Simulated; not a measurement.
# TiCo2: optical response

The task, for TiCo2: relax to small forces and stress, get the dielectric function, derive Seebeck coefficients and conductivity over τ and compute the clamped-ion elastic constants.

Method: DFT PBE, scalar-relativistic, plane waves, PAW.

1 further run of the same task is left out (set aside as unsound or not needed).

**1. Starting point**

The structure is cubic, space group Fd-3m (No. 227). Conventional cell: a = 6.657 Å, b = 6.657 Å, c = 6.657 Å, α = 90.00°, β = 90.00°, γ = 90.00°. Around Ti (site symmetry -43m) lie 12 Co at 2.76 Å and 4 Ti at 2.88 Å. Around Co (site symmetry -3m) lie 6 Co at 2.35 Å.

Structure file:

```
Ti Co
1.0
     0.00000    3.32868    3.32868
     3.32868    0.00000    3.32868
     3.32868    3.32868    0.00000
Ti Co
2 4
Direct
  0.50000 0.50000 0.50000
  0.75000 0.75000 0.75000
  0.12500 0.12500 0.12500
  0.62500 0.12500 0.12500
  0.12500 0.12500 0.62500
  0.12500 0.62500 0.12500
```

This cell was relaxed beforehand with the same method: volume 12.29 Å³/atom, gap on the mesh none (metal), site moments up to 0.7 μB.

**2. Tight relaxation for the response runs, with the smearing for a metal**

Response functions are second derivatives at a minimum, so forces and stress are first brought close to zero on the mesh and occupations that the response runs use.

Input file input.yaml:

```yaml
crystal:
  lattice:
    - [0.0, 3.3286750155, 3.3286750155]
    - [3.3286750155, 0.0, 3.3286750155]
    - [3.3286750155, 3.3286750155, 0.0]
  atoms:
    - { symbol: Ti, position: [0.5, 0.5, 0.5], spin: -0.29 }
    - { symbol: Ti, position: [0.75, 0.75, 0.75], spin: -0.29 }
    - { symbol: Co, position: [0.125, 0.125, 0.125], spin: 0.76 }
    - { symbol: Co, position: [0.625, 0.125, 0.125], spin: 0.76 }
    - { symbol: Co, position: [0.125, 0.125, 0.625], spin: 0.76 }
    - { symbol: Co, position: [0.125, 0.625, 0.125], spin: 0.76 }
basis:
  ecutwfc: 420
kpoints:
  mp_grid: { grid: [10, 10, 10] }
hamiltonian:
  xc: pbe
scf:
  occupations: { method: gaussian, width: 0.2 }
output:
  forces: true
  stress: true
  eigenvalues: true
  populations: true
magnetization:
  spin_polarized: true
relax:
  adjacent_minimum: "off"
  f_tol: 0.001
  max_steps: 60
  cell: { stress_tol: 0.01 }
```

Command:

```
$ dft run input.yaml --threads 2 --pin off --max-ram 7168MiB --backend cpu --events-out ev --progress --plain --runs-dir out
```

What it wrote:

```text
Warning: RAYON_NUM_THREADS=2 ignored (pool sized by the plan → 2); use --threads N
Engine: dft, x86_64-unknown-linux-gnu
Pseudopotentials: kind: paw
Pseudopotential: Ti, paw, valence charge 12, recommended cutoff 420 eV (normal), Ti.paw
Pseudopotential: Co, paw, valence charge 17, recommended cutoff 420 eV (normal), Co.paw
Functional definition: PBE
  parameter kappa = 0.804
  parameter beta = 0.06672455060314922
  exchange = pbe_x(kappa = kappa, mu = beta*pi^2/3)
  correlation = pbe_c(beta = beta)
Crystal: 6 atoms, lattice volume = 73.764 Å³
Basis set: ecut = 420 eV, 1459 PW (Γ), exchange–correlation on 64×64×64 points (8 copies of the dense FFT grid, shifted against one another)
Bands: 58, of which v1, the nominal top of the filled ones, is band 46 counted from 1 (45 counted from 0)
Symmetry: 48 space group operations
Space group: Fd-3m (ITA 227), of the structure as read, at distance tolerance 4.2e-5 Å
Magnetic group: BNS 227.128 (UNI 1630), of the structure as read, at distance tolerance 4.2e-5 Å
k-points: 47 of 1000
Non-local potential: Ti, projectors of the file, l = 0: 3, l = 1: 2, l = 2: 3, l = 3: 1
Non-local potential: Co, projectors of the file, l = 0: 3, l = 1: 2, l = 2: 3, l = 3: 1
PAW form: soft (Blöchl's): semilocal exchange-correlation on the pseudo side does not see the compensation charge
PAW one-centre angular grid: Ti, 590 points (default); XC on 64 Gauss nodes
PAW one-centre angular grid: Co, 590 points (default); XC on 64 Gauss nodes
Initial density: superposition of atomic densities (chi_scale 0.1, normalization cell)
Starting moments: Σ|m| = 3.62 μB on 6 of 6 sites
Initial wavefunctions: pseudopotential atomic-orbital guess
Functional: x = pbe(κ = 0.804, μ = 0.2195149727645171), c = pbe(β = 0.06672455060314922)
SCF iter   1: F=—  HF=-25505.769928 eV  |F-HF|=—  |Δ(HF+E_count)|=         —  Δρ=7.16e-2 (↑4.40e-2 ↓7.16e-2)  dr2=6.61e0  dr2_m=1.94e-1  M=2.780 μB ∫|m|=3.652 μB  β_m=0.30  ethr=3.10e-3  ⟨swp⟩=3.7  Hψ=15240  notcnv=0
Mixer restart at iter 1: flushing history
preconditioner: auto → Kerker (q_TF=auto, 2.831 Å⁻¹)  [metal: Δε(μ)=0.004 eV  Ē_g=4.673 eV  σ=0.200 eV  W_gap=0.01  n_scr=26 (ndim 8)  ℏωp=28.7 eV  f_vac=0.000  D(μ)=8.35/eV (n_scr^D=112)]
spin=Collinear: Kerker preconditioning applied to the charge; magnetization (m = ρ↑ − ρ↓) channel mixes plain (no charge-response kernel on spin).
SCF iter   2: F=—  HF=-25503.099962 eV  |F-HF|=—  |Δ(HF+E_count)|=    2.67e0  Δρ=2.86e-2 (↑2.36e-2 ↓2.86e-2)  dr2=2.87e0  dr2_m=1.00e-1  M=2.671 μB ∫|m|=3.668 μB  β_m=0.36  ethr=3.10e-3  ⟨swp⟩=2.0  Hψ=8922  notcnv=0  defer=342
SCF iter   3: F=—  HF=-25504.115243 eV  |F-HF|=—  |Δ(HF+E_count)|=    1.02e0  Δρ=2.05e-2 (↑2.05e-2 ↓1.77e-2)  dr2=2.06e0  dr2_m=3.54e-2  M=2.573 μB ∫|m|=3.668 μB  β_m=0.68  ethr=3.10e-3  ⟨swp⟩=2.0  Hψ=6158  notcnv=0  defer=343
SCF iter   4: F=—  HF=-25505.860376 eV  |F-HF|=—  |Δ(HF+E_count)|=    1.75e0  Δρ=1.63e-2 (↑1.25e-2 ↓1.63e-2)  dr2=7.74e-1  dr2_m=4.93e-3  M=2.284 μB ∫|m|=3.633 μB  β_m=0.77  ethr=2.24e-3  ⟨swp⟩=2.7  Hψ=8495  notcnv=0  defer=335
SCF iter   5: F=—  HF=-25505.850359 eV  |F-HF|=—  |Δ(HF+E_count)|=   1.00e-2  Δρ=9.96e-3 (↑9.96e-3 ↓7.01e-3)  dr2=1.23e-1  dr2_m=2.35e-3  M=2.144 μB ∫|m|=3.589 μB  β_m=0.89  ethr=8.41e-4  ⟨swp⟩=2.6  Hψ=8740  notcnv=0  defer=203
SCF iter   6: F=—  HF=-25505.887417 eV  |F-HF|=—  |Δ(HF+E_count)|=         —  Δρ=5.99e-3 (↑5.99e-3 ↓3.43e-3)  dr2=2.84e-3  dr2_m=1.44e-2  M=1.994 μB ∫|m|=3.484 μB  β_m=0.89  ethr=1.34e-4  ⟨swp⟩=2.1  Hψ=8381  notcnv=0  defer=195
Mixer restart at iter 6: flushing history
SCF iter   7: F=—  HF=-25505.888677 eV  |F-HF|=—  |Δ(HF+E_count)|=   1.26e-3  Δρ=5.72e-3 (↑8.86e-4 ↓5.72e-3)  dr2=1.67e-2  dr2_m=4.85e-3  M=1.920 μB ∫|m|=3.420 μB  β_m=0.89  ethr=3.09e-6  ⟨swp⟩=2.1  Hψ=10132  notcnv=0  defer=194
SCF iter   8: F=—  HF=-25505.891668 eV  |F-HF|=—  |Δ(HF+E_count)|=   2.99e-3  Δρ=6.67e-3 (↑6.67e-3 ↓2.46e-3)  dr2=3.22e-2  dr2_m=3.23e-3  M=1.885 μB ∫|m|=3.355 μB  β_m=0.34  ethr=3.09e-6  ⟨swp⟩=2.3  Hψ=10580  notcnv=0  defer=196
SCF iter   9: F=—  HF=-25505.885996 eV  |F-HF|=—  |Δ(HF+E_count)|=   5.67e-3  Δρ=2.14e-3 (↑2.14e-3 ↓4.50e-4)  dr2=1.30e-3  dr2_m=1.05e-3  M=1.872 μB ∫|m|=3.346 μB  β_m=0.64  ethr=3.09e-6  ⟨swp⟩=2.0  Hψ=10658  notcnv=0  defer=183
SCF iter  10: F=—  HF=-25505.885919 eV  |F-HF|=—  |Δ(HF+E_count)|=   7.65e-5  Δρ=1.01e-3 (↑1.01e-3 ↓6.45e-4)  dr2=7.91e-5  dr2_m=4.54e-4  M=1.831 μB ∫|m|=3.279 μB  β_m=0.53  ethr=1.41e-6  ⟨swp⟩=2.2  Hψ=7555  notcnv=0  defer=183
SCF iter  11: F=—  HF=-25505.885926 eV  |F-HF|=—  |Δ(HF+E_count)|=   6.65e-6  Δρ=3.07e-4 (↑1.39e-4 ↓3.07e-4)  dr2=4.01e-5  dr2_m=2.71e-5  M=1.791 μB ∫|m|=3.207 μB  β_m=0.91  ethr=8.60e-8  ⟨swp⟩=2.1  Hψ=9957  notcnv=0  defer=183
SCF iter  12: F=—  HF=-25505.885943 eV  |F-HF|=—  |Δ(HF+E_count)|=   1.72e-5  Δρ=2.94e-4 (↑2.94e-4 ↓2.54e-4)  dr2=1.03e-6  dr2_m=5.07e-5  M=1.793 μB ∫|m|=3.196 μB  β_m=0.96  ethr=4.36e-8  ⟨swp⟩=2.0  Hψ=8484  notcnv=0  defer=183
SCF iter  13: F=—  HF=-25505.885948 eV  |F-HF|=—  |Δ(HF+E_count)|=   5.00e-6  Δρ=6.67e-5 (↑6.67e-5 ↓6.67e-5)  dr2=1.39e-5  dr2_m=1.22e-7  M=1.775 μB ∫|m|=3.156 μB  β_m=0.98  ethr=1.11e-9  ⟨swp⟩=3.0  Hψ=11734  notcnv=0  defer=183
SCF iter  14: F=—  HF=-25505.885949 eV  |F-HF|=—  |Δ(HF+E_count)|=   6.16e-7  Δρ=1.52e-5 (↑1.52e-5 ↓9.12e-6)  dr2=3.11e-7  dr2_m=7.88e-8  M=1.776 μB ∫|m|=3.156 μB  β_m=0.99  ethr=1.11e-9  ⟨swp⟩=2.0  Hψ=10009  notcnv=0  defer=183
SCF iter  15: F=—  HF=-25505.885949 eV  |F-HF|=—  |Δ(HF+E_count)|=   4.54e-8  Δρ=1.72e-5 (↑5.40e-6 ↓1.72e-5)  dr2=8.57e-8  dr2_m=8.32e-8  M=1.775 μB ∫|m|=3.154 μB  β_m=0.99  ethr=3.38e-10  ⟨swp⟩=2.0  Hψ=7571  notcnv=0  defer=183
SCF iter  16: F=—  HF=-25505.885949 eV  |F-HF|=—  |Δ(HF+E_count)|=   1.53e-8  Δρ=2.29e-6 (↑1.36e-6 ↓2.29e-6)  dr2=1.44e-8  dr2_m=2.33e-10  M=1.774 μB ∫|m|=3.152 μB  β_m=1.00  ethr=9.32e-11  ⟨swp⟩=2.0  Hψ=8070  notcnv=0  defer=183
SCF iter  17: F=-25505.885949 eV  HF=-25505.885949 eV  |F-HF|=2.40e-10  |Δ(HF+E_count)|=   1.16e-9  Δρ=4.81e-7 (↑4.81e-7 ↓2.75e-7)  dr2=2.84e-10  dr2_m=3.10e-11  M=1.774 μB ∫|m|=3.152 μB  ethr=1.57e-11  ⟨swp⟩=7.1  Hψ=16145  notcnv=0
SCF 1 converged in 17 iterations: F = -25505.885949 eV  dr2 = 2.84e-10
relax step   1: F+E_penalty+E_count = -25505.88594860 eV  Δ(F+E_penalty+E_count) = +0.000e0 eV  max|allowed force component| = 1.118e-17 eV/Å  Δτ_max = 0.0000 Å  P = -0.170 GPa  Ω = 73.764 Å³  (17 SCF iters, dr2 threshold 1.00e-7 eV, accepted)
[... 18 lines left out ...]
relax step   2: F+E_penalty+E_count = -25505.88601473 eV  Δ(F+E_penalty+E_count) = -6.613e-5 eV  max|allowed force component| = 2.197e-17 eV/Å  Δτ_max = 0.0000 Å  P = -0.064 GPa  Ω = 73.717 Å³  energy of the carried Pulay correction = +3.142e-5 eV  (10 SCF iters, dr2 threshold 7.19e-8 eV, accepted)
[... 16 lines left out ...]
relax step   3: F+E_penalty+E_count = -25505.88604010 eV  Δ(F+E_penalty+E_count) = -2.536e-5 eV  max|allowed force component| = 1.156e-17 eV/Å  Δτ_max = 0.0000 Å  P = -0.002 GPa  Ω = 73.688 Å³  energy of the carried Pulay correction = +5.066e-5 eV  (11 SCF iters, dr2 threshold 1.04e-8 eV, accepted)
[... 17 lines left out ...]
relax step   4: F+E_penalty+E_count = -25505.88597897 eV  Δ(F+E_penalty+E_count) = +6.112e-5 eV  max|allowed force component| = 3.431e-17 eV/Å  Δτ_max = 0.0000 Å  P = -0.003 GPa  Ω = 73.688 Å³  stress off target by 2.72e-3 GPa  SCF on the basis re-selected at this cell (its energy is not comparable with the rows above)  (12 SCF iters)
basis re-selected at this cell: Δ(F+E_penalty+E_count) = +6.112e-5 eV, ΔP = -0.001 GPa vs the last step (what re-selecting the basis moved, of the pressure what is left beyond the Pulay correction that the steps carried, after the strain that the cell walked since its last selection, with what the two solves' SCF thresholds leave and, on support functions, any second-order correction that the steps lacked; it is no measure of the basis error at this ecutwfc). This SCF's stress stands 2.72e-3 GPa from its target on what of the cell is left free (relax.cell.stress_tol is 1.00e-2 GPa) and its largest allowed force component is 3.43e-17 eV/Å (relax.f_tol is 1.00e-3 eV/Å): within both
SCF converged after 12 iterations
Magnetization: 1.7451 μB (46.8726 up, 45.1274 down)
Absolute magnetization: 3.0970 μB (∫|ρ↑−ρ↓|, with the PAW one-centre terms)
Spin contamination: 0.2146 ħ² per cell (⟨S²⟩ above its minimum at these occupations)
Per-site moments (μB) at R_I (Å): [(-0.2322838899979435, 1.1381034779485555), (-0.23228388999794358, 1.1381034779485555), (0.6017942966509797, 0.9705779071417747), (0.6017942966509799, 0.9705779071417747), (0.6017942966509803, 0.9705779071417747), (0.6017942966509794, 0.9705779071417747)]
Free energy (F): -25505.885979 eV
Harris-Foulkes:  -25505.885979 eV  (|F-HF|=3.64e-12)
Internal energy: -25505.715948 eV  (E = F + TS)
E sigma→0 (E₀):  -25505.800963 eV
Entropy (-TS):   -0.170031 eV (-28.339 meV/atom)
Fermi energy:    17.469414 eV
--- Per-component energies (eV) ---
  E_band       = -1284.640530
  E_kinetic    = 2371.845604
  E_local      = -14221.036387  (includes V_loc(G=0)·N_el)
  E_nonlocal   = 1819.449484
  E_hartree    = 6053.402570
  E_xc         = -836.278705
  E_vxc        = -1071.802726  (∫ρ·V_xc dr)
  E_paw        = -8150.634103  (= ΣΔE_a)
  E_vpaw       = -2289.901996  (= ΣTr[D̂ρ^β])
  E_aug_tail   = 0.000447  (compensation charges beyond the density's cutoff)
  E_ewald      = -12542.464858
  E_smearing   = -0.170031  (= −TS)
  E_closure    = -0.000000  (closes the sum)
  Σ components = -25505.885979   (vs F -25505.885979, Δ=0.00e0)
--- Forces (eV/Å), atoms counted from 1 ---
  atom   1  Ti    -0.00000000     0.00000000     0.00000000
  atom   2  Ti     0.00000000    -0.00000000    -0.00000000
  atom   3  Co     0.00000000    -0.00000000     0.00000000
  atom   4  Co     0.00000000     0.00000000     0.00000000
  atom   5  Co     0.00000000    -0.00000000    -0.00000000
  atom   6  Co     0.00000000    -0.00000000    -0.00000000
  max |Σ_I F_I| component: 1.62e-17 eV/Å
--- Stress (GPa, compression-positive) ---
       -0.002716       0.000000       0.000000
        0.000000      -0.002716       0.000000
        0.000000      -0.000000      -0.002716
  P = ⅓ Tr σ = -0.0027 GPa (-0.027 kbar)
--- Band table (eV; the first three rows and the last of 94) ---
  k-point 0 ↑: bands = ["-77.9481", "-77.8740", "-77.8740", "-77.8740", "-41.5787", "-41.2899", "-41.2899", "-41.2899", "-41.1832", "-41.1832", "-41.0356", "-41.0356", "-41.0356", "-41.0185", "-41.0185", "-41.0185", "-39.5210", "-39.4314", "-15.8283", "-15.8283", "-15.8283", "-15.6318", "-15.6318", "-15.6318", "9.2760", "12.4908", "13.3003", "13.3003", "13.3003", "14.1063", "14.1063", "14.1063", "14.4158", "14.4158", "16.2350", "16.2350", "16.3835", "16.3835", "16.3835", "16.4878", "16.4878", "16.5374", "16.5374", "16.5374", "16.8013", "16.8013", "16.8013", "17.9432", "17.9432", "17.9432", "18.4299", "18.4299", "18.4299", "18.7464", "20.0840", "20.0840", "23.1073", "23.1073"]
[... 3 lines left out ...]
--- Relaxed structure (3 steps of the walk, 3 accepted, 1 SCFs on fresh bases) ---
  F+E_penalty+E_count = -25505.88597897 eV   max|allowed force component| = 3.431e-17 eV/Å   (the final SCF, on the basis selected at the relaxed cell)
  cell:  # Å, volume = 73.6876 Å³
    - [9.593630155686228e-35, 3.3275259142293154, 3.3275259142293154]
    - [3.3275259142293154, -6.369215041119485e-35, 3.3275259142293154]
    - [3.3275259142293154, 3.3275259142293154, -9.514014967672232e-35]
  atoms:
    - { symbol: Ti, position: [0.5, 0.5, 0.5] }
    - { symbol: Ti, position: [0.75, 0.75, 0.75] }
    - { symbol: Co, position: [0.125, 0.125, 0.125] }
    - { symbol: Co, position: [0.625, 0.125, 0.125] }
    - { symbol: Co, position: [0.125, 0.125, 0.625] }
    - { symbol: Co, position: [0.125, 0.625, 0.125] }
--- Löwdin populations: 6 sites ---
  site symbol       q [e]    m [muB]
     0     Ti     11.7716    -0.2894
     1     Ti     11.7716    -0.2894
     2     Co     16.8390     0.6018
     3     Co     16.8390     0.6018
     4     Co     16.8390     0.6018
     5     Co     16.8390     0.6018
  spilling = 0.011966 (of n_electrons = 92.000000)
```


Relaxation path:

```
step  E - E(step 1) (eV/cell)  largest force component (eV/Å)  pressure (GPa)  volume (Å³)
   1                   0.0000                          0.0000           -0.17        73.76
   2                  -0.0001                          0.0000           -0.06        73.72
   3                  -0.0001                          0.0000            0.00        73.69
   4                   0.0000                          0.0000            0.00        73.69
```

Step 1 is the start. Step 4 repeats the geometry before it on a plane-wave basis chosen anew for that cell, so its energy need not be comparable with the rows above.

Lengths and angles in the start's conventional setting:

|  | before | after | change |
| --- | --- | --- | --- |
| a (Å) | 6.657 | 6.655 | 0.0 % |
| b (Å) | 6.657 | 6.655 | 0.0 % |
| c (Å) | 6.657 | 6.655 | 0.0 % |
| volume (Å³/atom) | 12.29 | 12.28 | -0.1 % |
| shortest distance (Å) | 2.354 | 2.353 | 0.0 % |
| space group (0.01 Å) | Fd-3m | Fd-3m | same |

Forces and stress were held to the start's 48 operations: a distortion of lower symmetry was not tested.

Site by site:

```csv
atom,moment in the atom's sphere (μB),Löwdin electrons
Ti1,-0.23,11.77
Ti2,-0.23,11.77
Co3,0.60,16.84
Co4,0.60,16.84
Co5,0.60,16.84
Co6,0.60,16.84
```

The Löwdin counts miss 1.10 of the 92 electrons, which the atomic orbitals do not span, so they are no charges.

(Part 1 of 3 ends here.)

Cost: 4 of the runs behind this (inputs of 6 atoms; 2 unconverged or failed) lasted 52 s to 27 min of wall time each, on 2 threads of Intel Xeon 6975P-C (Granite Rapids). Of these: PBE cell relaxation, 52 s; PBE single point, 4.7 min. This isn't a like-for-like benchmark. The hosts were shared, so the times are rough. The program was a development build.
